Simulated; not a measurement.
# Co2Si: one candidate structure, part 2 of 3

Aim: relax Co2Si from this start, structure reported for this formula (Pnma, No. 62), and see where it ends.

DFT PBE, scalar-relativistic, plane waves, PAW. The steps go on from the part before.

### Step 3. Coarse relaxation

input.yaml reads:

```yaml
crystal:
  lattice:
    - [4.918, 0.0, 0.0]
    - [0.0, 3.738, 0.0]
    - [0.0, 0.0, 7.109]
  atoms:
    - { symbol: Co, position: [0.962, 0.75, 0.218], spin: 0.6 }
    - { symbol: Co, position: [0.038, 0.25, 0.782], spin: 0.6 }
    - { symbol: Co, position: [0.538, 0.25, 0.718], spin: 0.6 }
    - { symbol: Co, position: [0.462, 0.75, 0.282], spin: 0.6 }
    - { symbol: Co, position: [0.826, 0.75, 0.562], spin: 0.35 }
    - { symbol: Co, position: [0.174, 0.25, 0.438], spin: 0.35 }
    - { symbol: Co, position: [0.674, 0.25, 0.062], spin: 0.35 }
    - { symbol: Co, position: [0.326, 0.75, 0.938], spin: 0.35 }
    - { symbol: Si, position: [0.298, 0.75, 0.611] }
    - { symbol: Si, position: [0.702, 0.25, 0.389] }
    - { symbol: Si, position: [0.202, 0.25, 0.111] }
    - { symbol: Si, position: [0.798, 0.75, 0.889] }
basis:
  ecutwfc: 420
kpoints:
  mp_grid: { grid: [4, 6, 4] }
hamiltonian:
  xc: pbe
scf:
  occupations: { method: gaussian, width: 0.1 }
  lower_state_search: "off"
output:
  forces: true
  stress: true
  eigenvalues: true
  populations: true
magnetization:
  spin_polarized: true
relax:
  adjacent_minimum: "off"
  f_tol: 0.04
  max_steps: 70
  cell: { stress_tol: 0.4 }
```

On the command line:

```console
$ dft run input.yaml --threads 4 --pin off --max-ram 8192MiB --backend cpu --events-out ev --progress --plain --runs-dir out
```

The program printed:

```text
Warning: RAYON_NUM_THREADS=4 ignored (pool sized by the plan → 4); use --threads N
Engine: dft, aarch64-unknown-linux-gnu
Pseudopotentials: kind: paw
Pseudopotential: Co, paw, valence charge 17, recommended cutoff 420 eV (normal), Co.paw
Pseudopotential: Si, paw, valence charge 4, recommended cutoff 420 eV (normal), Si.paw
Functional definition: PBE
  parameter kappa = 0.804
  parameter beta = 0.06672455060314922
  exchange = pbe_x(kappa = kappa, mu = beta*pi^2/3)
  correlation = pbe_c(beta = beta)
Crystal: 12 atoms, lattice volume = 130.688 Å³
Basis set: ecut = 420 eV, 2559 PW (Γ), exchange–correlation on 72×50×96 points (8 copies of the dense FFT grid, shifted against one another)
Bands: 94, of which v1, the nominal top of the filled ones, is band 76 counted from 1 (75 counted from 0)
Symmetry: 8 space group operations
Space group: Pnma (ITA 62), of the structure as read, at distance tolerance 5.1e-5 Å
Magnetic group: BNS 62.441 (UNI 539), of the structure as read, at distance tolerance 5.1e-5 Å
k-points: 36 of 96
Non-local potential: Co, projectors of the file, l = 0: 3, l = 1: 2, l = 2: 3, l = 3: 1
Non-local potential: Si, projectors of the file, l = 0: 2, l = 1: 2, l = 2: 2
PAW form: soft (Blöchl's): semilocal exchange-correlation on the pseudo side does not see the compensation charge
PAW one-centre angular grid: Co, 590 points (default); XC on 64 Gauss nodes
PAW one-centre angular grid: Si, 110 points (default); XC on 64 Gauss nodes
Initial density: superposition of atomic densities (chi_scale 0.1, normalization cell)
Starting moments: Σ|m| = 3.8 μB on 8 of 12 sites
Initial wavefunctions: pseudopotential atomic-orbital guess
Functional: x = pbe(κ = 0.804, μ = 0.2195149727645171), c = pbe(β = 0.06672455060314922)
iter 1 solved again at ethr=2.68e-3 eV; its pass at ethr=3.10e-3 eV (dr2=4.08e0 eV) is discarded
SCF iter   1: F=—  HF=-43558.780460 eV  |F-HF|=—  |Δ(HF+E_count)|=         —  Δρ=3.13e-2 (↑2.33e-2 ↓3.13e-2)  dr2=4.02e0  dr2_m=8.08e-2  M=2.712 μB ∫|m|=3.105 μB  β_m=0.30  ethr=2.68e-3  ⟨swp⟩=1.4  Hψ=31458  notcnv=0
preconditioner: auto → Kerker (q_TF=auto, 2.798 Å⁻¹)  [metal: Δε(μ)=0.013 eV  Ē_g=6.514 eV  σ=0.100 eV  W_gap=0.07  n_scr=52 (ndim 8)  ℏωp=30.5 eV  f_vac=0.000  D(μ)=10.38/eV (n_scr^D=120)]
spin=Collinear: Kerker preconditioning applied to the charge; magnetization (m = ρ↑ − ρ↓) channel mixes plain (no charge-response kernel on spin).
SCF iter   2: F=—  HF=-43558.336315 eV  |F-HF|=—  |Δ(HF+E_count)|=   4.44e-1  Δρ=2.73e-2 (↑2.25e-2 ↓2.73e-2)  dr2=2.42e0  dr2_m=5.31e-2  M=2.659 μB ∫|m|=3.091 μB  β_m=0.30  ethr=2.65e-3  ⟨swp⟩=2.0  Hψ=8027  notcnv=0
SCF iter   3: F=—  HF=-43558.218563 eV  |F-HF|=—  |Δ(HF+E_count)|=   1.18e-1  Δρ=3.09e-2 (↑2.61e-2 ↓3.09e-2)  dr2=3.54e0  dr2_m=2.87e-2  M=2.672 μB ∫|m|=3.166 μB  β_m=0.30  ethr=1.59e-3  ⟨swp⟩=2.0  Hψ=8364  notcnv=0  defer=687
SCF iter   4: F=—  HF=-43557.863247 eV  |F-HF|=—  |Δ(HF+E_count)|=   3.55e-1  Δρ=1.37e-2 (↑1.05e-2 ↓1.37e-2)  dr2=6.99e-1  dr2_m=1.24e-2  M=2.677 μB ∫|m|=3.184 μB  β_m=0.30  ethr=1.59e-3  ⟨swp⟩=2.2  Hψ=7858  notcnv=0  defer=687
SCF iter   5: F=—  HF=-43557.746086 eV  |F-HF|=—  |Δ(HF+E_count)|=   1.17e-1  Δρ=4.81e-3 (↑4.81e-3 ↓2.57e-3)  dr2=1.52e-2  dr2_m=5.58e-3  M=2.714 μB ∫|m|=3.252 μB  β_m=0.30  ethr=4.60e-4  ⟨swp⟩=2.0  Hψ=10122  notcnv=0  defer=687
SCF iter   6: F=—  HF=-43557.738343 eV  |F-HF|=—  |Δ(HF+E_count)|=   7.74e-3  Δρ=2.09e-3 (↑2.09e-3 ↓1.94e-3)  dr2=2.89e-3  dr2_m=3.63e-3  M=2.716 μB ∫|m|=3.277 μB  β_m=1.00  ethr=1.00e-5  ⟨swp⟩=2.0  Hψ=11496  notcnv=0  defer=683
SCF iter   7: F=—  HF=-43557.741919 eV  |F-HF|=—  |Δ(HF+E_count)|=   3.58e-3  Δρ=1.42e-3 (↑7.45e-4 ↓1.42e-3)  dr2=1.51e-3  dr2_m=9.27e-4  M=2.729 μB ∫|m|=3.350 μB  β_m=1.00  ethr=1.90e-6  ⟨swp⟩=2.0  Hψ=10236  notcnv=0  defer=683
SCF iter   8: F=—  HF=-43557.742673 eV  |F-HF|=—  |Δ(HF+E_count)|=   7.54e-4  Δρ=6.92e-4 (↑4.76e-4 ↓6.92e-4)  dr2=1.30e-4  dr2_m=3.78e-4  M=2.752 μB ∫|m|=3.389 μB  β_m=1.00  ethr=9.94e-7  ⟨swp⟩=2.2  Hψ=10050  notcnv=0  defer=683
SCF iter   9: F=—  HF=-43557.743617 eV  |F-HF|=—  |Δ(HF+E_count)|=   9.44e-4  Δρ=5.65e-4 (↑4.90e-4 ↓5.65e-4)  dr2=2.41e-4  dr2_m=2.65e-4  M=2.775 μB ∫|m|=3.420 μB  β_m=1.00  ethr=8.57e-8  ⟨swp⟩=2.0  Hψ=8937  notcnv=0  defer=683
SCF iter  10: F=—  HF=-43557.744419 eV  |F-HF|=—  |Δ(HF+E_count)|=   8.02e-4  Δρ=5.24e-4 (↑5.24e-4 ↓3.33e-4)  dr2=4.57e-5  dr2_m=2.15e-4  M=2.797 μB ∫|m|=3.447 μB  β_m=1.00  ethr=8.57e-8  ⟨swp⟩=2.0  Hψ=10202  notcnv=0  defer=682
SCF iter  11: F=—  HF=-43557.744969 eV  |F-HF|=—  |Δ(HF+E_count)|=   5.50e-4  Δρ=4.43e-4 (↑4.43e-4 ↓3.66e-4)  dr2=2.59e-5  dr2_m=1.90e-4  M=2.817 μB ∫|m|=3.473 μB  β_m=1.00  ethr=3.00e-8  ⟨swp⟩=2.0  Hψ=10258  notcnv=0  defer=682
SCF iter  12: F=—  HF=-43557.745397 eV  |F-HF|=—  |Δ(HF+E_count)|=   4.28e-4  Δρ=3.86e-4 (↑3.52e-4 ↓3.86e-4)  dr2=3.81e-6  dr2_m=1.62e-4  M=2.836 μB ∫|m|=3.497 μB  β_m=1.00  ethr=1.70e-8  ⟨swp⟩=2.0  Hψ=10284  notcnv=0  defer=682
SCF iter  13: F=—  HF=-43557.745734 eV  |F-HF|=—  |Δ(HF+E_count)|=   3.38e-4  Δρ=3.66e-4 (↑3.53e-4 ↓3.66e-4)  dr2=7.37e-6  dr2_m=1.52e-4  M=2.854 μB ∫|m|=3.520 μB  β_m=0.30  ethr=2.51e-9  ⟨swp⟩=2.0  Hψ=11595  notcnv=0  defer=682
Mixer restart at iter 13: flushing history
spin-set hold released at iteration 13 (site moments contracting): the magnetisation degrees of freedom join the quasi-Newton model from the next iteration; the mixer history was flushed
SCF iter  14: F=—  HF=-43557.746103 eV  |F-HF|=—  |Δ(HF+E_count)|=   3.69e-4  Δρ=5.37e-4 (↑5.37e-4 ↓5.30e-4)  dr2=7.76e-6  dr2_m=3.37e-4  M=2.869 μB ∫|m|=3.538 μB  β_m=0.65  ethr=2.51e-9  ⟨swp⟩=2.0  Hψ=11641  notcnv=0  defer=682
SCF iter  15: F=—  HF=-43557.746572 eV  |F-HF|=—  |Δ(HF+E_count)|=   4.68e-4  Δρ=8.71e-4 (↑7.62e-4 ↓8.71e-4)  dr2=2.58e-4  dr2_m=7.32e-4  M=2.899 μB ∫|m|=3.575 μB  β_m=0.74  ethr=2.51e-9  ⟨swp⟩=2.2  Hψ=11679  notcnv=0  defer=682
SCF iter  16: F=—  HF=-43557.746886 eV  |F-HF|=—  |Δ(HF+E_count)|=   3.15e-4  Δρ=8.67e-4 (↑8.67e-4 ↓7.93e-4)  dr2=2.11e-4  dr2_m=7.60e-4  M=2.937 μB ∫|m|=3.624 μB  β_m=0.11  ethr=2.51e-9  ⟨swp⟩=3.2  Hψ=14214  notcnv=0  defer=682
SCF iter  17: F=—  HF=-43557.746836 eV  |F-HF|=—  |Δ(HF+E_count)|=   5.01e-5  Δρ=4.87e-4 (↑4.87e-4 ↓4.72e-4)  dr2=3.59e-5  dr2_m=2.63e-4  M=2.942 μB ∫|m|=3.632 μB  β_m=0.28  ethr=2.51e-9  ⟨swp⟩=2.0  Hψ=11662  notcnv=0  defer=682
SCF iter  18: F=—  HF=-43557.747202 eV  |F-HF|=—  |Δ(HF+E_count)|=   3.66e-4  Δρ=2.20e-4 (↑2.20e-4 ↓1.52e-4)  dr2=6.49e-6  dr2_m=3.99e-5  M=3.014 μB ∫|m|=3.724 μB  β_m=0.52  ethr=2.51e-9  ⟨swp⟩=3.1  Hψ=14522  notcnv=0  defer=682
SCF iter  19: F=—  HF=-43557.747460 eV  |F-HF|=—  |Δ(HF+E_count)|=   2.57e-4  Δρ=6.96e-5 (↑6.65e-5 ↓6.96e-5)  dr2=6.70e-6  dr2_m=3.04e-6  M=3.117 μB ∫|m|=3.855 μB  β_m=0.59  ethr=2.51e-9  ⟨swp⟩=3.0  Hψ=14846  notcnv=0  defer=682
SCF iter  20: F=—  HF=-43557.747463 eV  |F-HF|=—  |Δ(HF+E_count)|=   3.77e-6  Δρ=4.56e-5 (↑3.79e-5 ↓4.56e-5)  dr2=1.40e-6  dr2_m=1.46e-6  M=3.124 μB ∫|m|=3.864 μB  β_m=0.80  ethr=2.51e-9  ⟨swp⟩=2.0  Hψ=11359  notcnv=0  defer=682
SCF iter  21: F=—  HF=-43557.747465 eV  |F-HF|=—  |Δ(HF+E_count)|=   1.97e-6  Δρ=1.68e-5 (↑1.64e-5 ↓1.68e-5)  dr2=1.05e-7  dr2_m=2.79e-7  M=3.123 μB ∫|m|=3.863 μB  β_m=0.90  ethr=9.21e-10  ⟨swp⟩=2.2  Hψ=9969  notcnv=0  defer=682
SCF iter  22: F=—  HF=-43557.747466 eV  |F-HF|=—  |Δ(HF+E_count)|=   3.66e-7  Δρ=1.10e-5 (↑1.10e-5 ↓5.08e-6)  dr2=1.14e-7  dr2_m=4.95e-8  M=3.123 μB ∫|m|=3.863 μB  β_m=0.95  ethr=6.58e-11  ⟨swp⟩=9.0  Hψ=26983  notcnv=0
iter 23 did not close the SCF: its close was put off for a magnetic moment that had not settled (scf_convergence_deferred on its scf_iter line)
SCF iter  23: F=-43557.747466 eV  HF=-43557.747466 eV  |F-HF|=8.82e-8  |Δ(HF+E_count)|=   5.10e-8  Δρ=8.87e-6 (↑1.81e-6 ↓8.87e-6)  dr2=9.81e-8  dr2_m=1.90e-8  M=3.124 μB ∫|m|=3.863 μB  β_m=0.97  ethr=6.58e-11  ⟨swp⟩=2.0  Hψ=18877  notcnv=0
SCF iter  24: F=-43557.747466 eV  HF=-43557.747466 eV  |F-HF|=2.82e-8  |Δ(HF+E_count)|=   3.48e-9  Δρ=4.75e-6 (↑4.75e-6 ↓2.65e-6)  dr2=2.90e-8  dr2_m=3.91e-9  M=3.124 μB ∫|m|=3.864 μB  ethr=6.45e-11  ⟨swp⟩=2.0  Hψ=18213  notcnv=0
SCF 1 converged in 24 iterations: F = -43557.747466 eV  dr2 = 2.90e-8
relax step   1: F+E_penalty+E_count = -43557.74746570 eV  Δ(F+E_penalty+E_count) = +0.000e0 eV  max|allowed force component| = 2.331e-1 eV/Å  Δτ_max = 0.0000 Å  P = -4.958 GPa  Ω = 130.688 Å³  (24 SCF iters, dr2 threshold 1.00e-7 eV, accepted)
[... 20 lines left out ...]
relax step   2: F+E_penalty+E_count = -43557.79427574 eV  Δ(F+E_penalty+E_count) = -4.681e-2 eV  max|allowed force component| = 1.769e-1 eV/Å  Δτ_max = 0.0094 Å  P = -2.333 GPa  Ω = 129.049 Å³  energy of the carried Pulay correction = +1.199e-3 eV  (11 SCF iters, dr2 threshold 1.20e-6 eV, accepted)
[... 17 lines left out ...]
relax step   3: F+E_penalty+E_count = -43557.81412705 eV  Δ(F+E_penalty+E_count) = -1.985e-2 eV  max|allowed force component| = 3.926e-2 eV/Å  Δτ_max = 0.0189 Å  P = +0.382 GPa  Ω = 127.488 Å³  energy of the carried Pulay correction = +2.356e-3 eV  (11 SCF iters, dr2 threshold 1.20e-6 eV, accepted)
[... 15 lines left out ...]
relax step   4: F+E_penalty+E_count = -43557.81546609 eV  Δ(F+E_penalty+E_count) = -1.339e-3 eV  max|allowed force component| = 6.601e-3 eV/Å  Δτ_max = 0.0095 Å  P = -0.008 GPa  Ω = 127.703 Å³  energy of the carried Pulay correction = +2.196e-3 eV  (10 SCF iters, dr2 threshold 7.63e-7 eV, accepted)
[... 11 lines left out ...]
relax step   5: F+E_penalty+E_count = -43557.81353140 eV  Δ(F+E_penalty+E_count) = +1.935e-3 eV  max|allowed force component| = 6.592e-3 eV/Å  Δτ_max = 0.0000 Å  P = -0.028 GPa  Ω = 127.703 Å³  stress off target by 5.34e-2 GPa  SCF on the basis re-selected at this cell (its energy is not comparable with the rows above)  (6 SCF iters)
basis re-selected at this cell: Δ(F+E_penalty+E_count) = +1.935e-3 eV, ΔP = -0.019 GPa vs the last step (what re-selecting the basis moved, of the pressure what is left beyond the Pulay correction that the steps carried, after the strain that the cell walked since its last selection, with what the two solves' SCF thresholds leave and, on support functions, any second-order correction that the steps lacked; it is no measure of the basis error at this ecutwfc). This SCF's stress stands 5.34e-2 GPa from its target on what of the cell is left free (relax.cell.stress_tol is 4.00e-1 GPa) and its largest allowed force component is 6.59e-3 eV/Å (relax.f_tol is 4.00e-2 eV/Å): within both
SCF converged after 6 iterations
Magnetization: 2.7295 μB (77.3648 up, 74.6352 down)
Absolute magnetization: 3.3790 μB (∫|ρ↑−ρ↓|, with the PAW one-centre terms)
Spin contamination: 0.0564 ħ² per cell (⟨S²⟩ above its minimum at these occupations)
Per-site moments (μB) at R_I (Å): [(0.47652016333483804, 0.9610509669524594), (0.476520163334838, 0.9610509669524596), (0.47652016333483793, 0.9610509669524594), (0.47652016333483854, 0.9610509669524597), (0.28089665235470335, 0.9448586096917866), (0.2808966523547032, 0.9448586096917868), (0.28089665235470346, 0.9448586096917866), (0.28089665235470324, 0.9448586096917868), (-0.02291577339195525, 0.9448586096917868), (-0.02291577339195517, 0.9448586096917866), (-0.022915773391955233, 0.9448586096917868), (-0.022915773391955156, 0.9448586096917866)]
Free energy (F): -43557.813531 eV
Harris-Foulkes:  -43557.813531 eV  (|F-HF|=1.46e-10)
Internal energy: -43557.764068 eV  (E = F + TS)
E sigma→0 (E₀):  -43557.788799 eV
Entropy (-TS):   -0.049464 eV (-4.122 meV/atom)
Fermi energy:    17.536995 eV
--- Per-component energies (eV) ---
  E_band       = -1901.053019
  E_kinetic    = 3833.107256
  E_local      = -26126.434936  (includes V_loc(G=0)·N_el)
  E_nonlocal   = 3743.632215
  E_hartree    = 11218.619817
  E_xc         = -1507.370179
  E_vxc        = -1848.582860  (∫ρ·V_xc dr)
  E_paw        = -14182.994323  (= ΣΔE_a)
  E_vpaw       = -3940.026052  (= ΣTr[D̂ρ^β])
  E_aug_tail   = 0.000798  (compensation charges beyond the density's cutoff)
  E_ewald      = -20536.324715
  E_smearing   = -0.049464  (= −TS)
  E_closure    = 0.000000  (closes the sum)
  Σ components = -43557.813531   (vs F -43557.813531, Δ=0.00e0)
--- Forces (eV/Å), atoms counted from 1 ---
  atom   1  Co    -0.00137794     0.00000000    -0.00659184
  atom   2  Co     0.00137794    -0.00000000     0.00659184
  atom   3  Co     0.00137794    -0.00000000    -0.00659184
  atom   4  Co    -0.00137794     0.00000000     0.00659184
  atom   5  Co    -0.00093191    -0.00000000    -0.00332437
  atom   6  Co     0.00093191     0.00000000     0.00332437
  atom   7  Co     0.00093191     0.00000000    -0.00332437
  atom   8  Co    -0.00093191    -0.00000000     0.00332437
  atom   9  Si     0.00303756    -0.00000000    -0.00156657
  atom  10  Si    -0.00303756     0.00000000     0.00156657
  atom  11  Si    -0.00303756     0.00000000    -0.00156657
  atom  12  Si     0.00303756    -0.00000000     0.00156657
  max |Σ_I F_I| component: 6.94e-18 eV/Å
--- Stress (GPa, compression-positive) ---
       -0.053405      -0.000000      -0.000000
       -0.000000      -0.019397       0.000000
       -0.000000       0.000000      -0.010339
  P = ⅓ Tr σ = -0.0277 GPa (-0.277 kbar)
--- Band table (eV; the first three rows and the last of 72) ---
  k-point 0 ↑: bands = ["-77.4932", "-77.4916", "-77.4725", "-77.4725", "-77.3359", "-77.3342", "-77.3285", "-77.3284", "-40.9760", "-40.9677", "-40.8120", "-40.8107", "-40.7787", "-40.7637", "-40.7503", "-40.7467", "-40.7457", "-40.7355", "-40.7178", "-40.7175", "-40.6678", "-40.6574", "-40.6548", "-40.6518", "-40.6438", "-40.6381", "-40.6222", "-40.6104", "-40.6095", "-40.6033", "-40.6010", "-40.5863", "5.1975", "7.6568", "7.9753", "9.8518", "11.3912", "11.6242", "12.5454", "12.6883", "12.9961", "13.3367", "13.4005", "13.5647", "13.7934", "13.9014", "14.0039", "14.0715", "14.2533", "14.4532", "14.5735", "14.6758", "14.8825", "14.8869", "15.2053", "15.3159", "15.6911", "15.7209", "15.7948", "15.8741", "15.9850", "16.0252", "16.1980", "16.3157", "16.3801", "16.4036", "16.4225", "16.5794", "16.6743", "16.6932", "16.7468", "17.0353", "17.0443", "17.0473", "17.1869", "17.2743", "17.3661", "17.4046", "17.8296", "18.2103", "19.0764", "19.4475", "19.9448", "20.9084", "20.9249", "21.3639", "21.6363", "21.7732", "22.7395", "23.0979", "23.4341", "23.9076", "24.4182", "24.6321"]
[... 3 lines left out ...]
--- Relaxed structure (4 steps of the walk, 4 accepted, 1 SCFs on fresh bases) ---
  F+E_penalty+E_count = -43557.81353140 eV   max|allowed force component| = 6.592e-3 eV/Å   (the final SCF, on the basis selected at the relaxed cell)
  cell:  # Å, volume = 127.7032 Å³
    - [4.886997591614845, 0.0, 0.0]
    - [0.0, 3.712867076647005, 0.0]
    - [0.0, 0.0, 7.03801526026645]
  atoms:
    - { symbol: Co, position: [0.9641065347589515, 0.7500000000000001, 0.2175096887913758] }
    - { symbol: Co, position: [0.03589346524104859, 0.25000000000000006, 0.7824903112086242] }
    - { symbol: Co, position: [0.5358934652410485, 0.25000000000000006, 0.7175096887913758] }
    - { symbol: Co, position: [0.4641065347589514, 0.7500000000000001, 0.28249031120862417] }
    - { symbol: Co, position: [0.8266036355556619, 0.7500000000000001, 0.5644671326298717] }
    - { symbol: Co, position: [0.17339636444433812, 0.25000000000000006, 0.4355328673701283] }
    - { symbol: Co, position: [0.6733963644443381, 0.25000000000000006, 0.06446713262987164] }
    - { symbol: Co, position: [0.3266036355556619, 0.7500000000000001, 0.9355328673701283] }
    - { symbol: Si, position: [0.2969693269744724, 0.7500000000000001, 0.6057779033721015] }
    - { symbol: Si, position: [0.7030306730255277, 0.25000000000000006, 0.39422209662789864] }
    - { symbol: Si, position: [0.20303067302552766, 0.25000000000000006, 0.1057779033721014] }
    - { symbol: Si, position: [0.7969693269744724, 0.7500000000000001, 0.8942220966278986] }
--- Löwdin populations: 12 sites ---
  site symbol       q [e]    m [muB]
     0     Co     16.6171     0.4803
     1     Co     16.6171     0.4803
     2     Co     16.6171     0.4803
     3     Co     16.6171     0.4803
     4     Co     16.6446     0.2799
     5     Co     16.6446     0.2799
     6     Co     16.6446     0.2799
     7     Co     16.6446     0.2799
     8     Si      4.2991    -0.0520
     9     Si      4.2991    -0.0520
    10     Si      4.2991    -0.0520
    11     Si      4.2991    -0.0520
  spilling = 0.011557 (of n_electrons = 152.000000)
```

Wall time 1.8 min (4 threads of an Arm CPU, shared host); peak memory 1.1 GiB.

Step by step:

```
step  E - E(step 1) (eV/cell)  largest force component (eV/Å)  pressure (GPa)  volume (Å³)
   1                   0.0000                          0.2331           -4.96       130.69
   2                  -0.0468                          0.1769           -2.33       129.05
   3                  -0.0667                          0.0393            0.38       127.49
   4                  -0.0680                          0.0066           -0.01       127.70
   5                  -0.0661                          0.0066           -0.03       127.70
```

Step 1 is the start. Step 5 repeats the geometry before it on a plane-wave basis chosen anew for that cell, so its energy need not be comparable with the rows above.

|  | before | after | change |
| --- | --- | --- | --- |
| a (Å) | 4.918 | 4.887 | -0.6 % |
| b (Å) | 3.738 | 3.713 | -0.7 % |
| c (Å) | 7.109 | 7.038 | -1.0 % |
| volume (Å³/atom) | 10.89 | 10.64 | -2.3 % |
| shortest distance (Å) | 2.319 | 2.291 | -1.2 % |
| space group (0.01 Å) | Pnma | Pnma | same |

The run keeps the 8 symmetry operations of the start, so it could not have lowered the symmetry.

Site by site:

```csv
atom,moment in the atom's sphere (μB),Löwdin electrons
Co1,0.48,16.62
Co2,0.48,16.62
Co3,0.48,16.62
Co4,0.48,16.62
Co5,0.28,16.64
Co6,0.28,16.64
Co7,0.28,16.64
Co8,0.28,16.64
Si9,-0.02,4.30
Si10,-0.02,4.30
Si11,-0.02,4.30
Si12,-0.02,4.30
```

The Löwdin counts miss 1.76 of the 152 electrons, which the atomic orbitals do not span, so they are no charges.

(Part 2 of 3 ends here.)
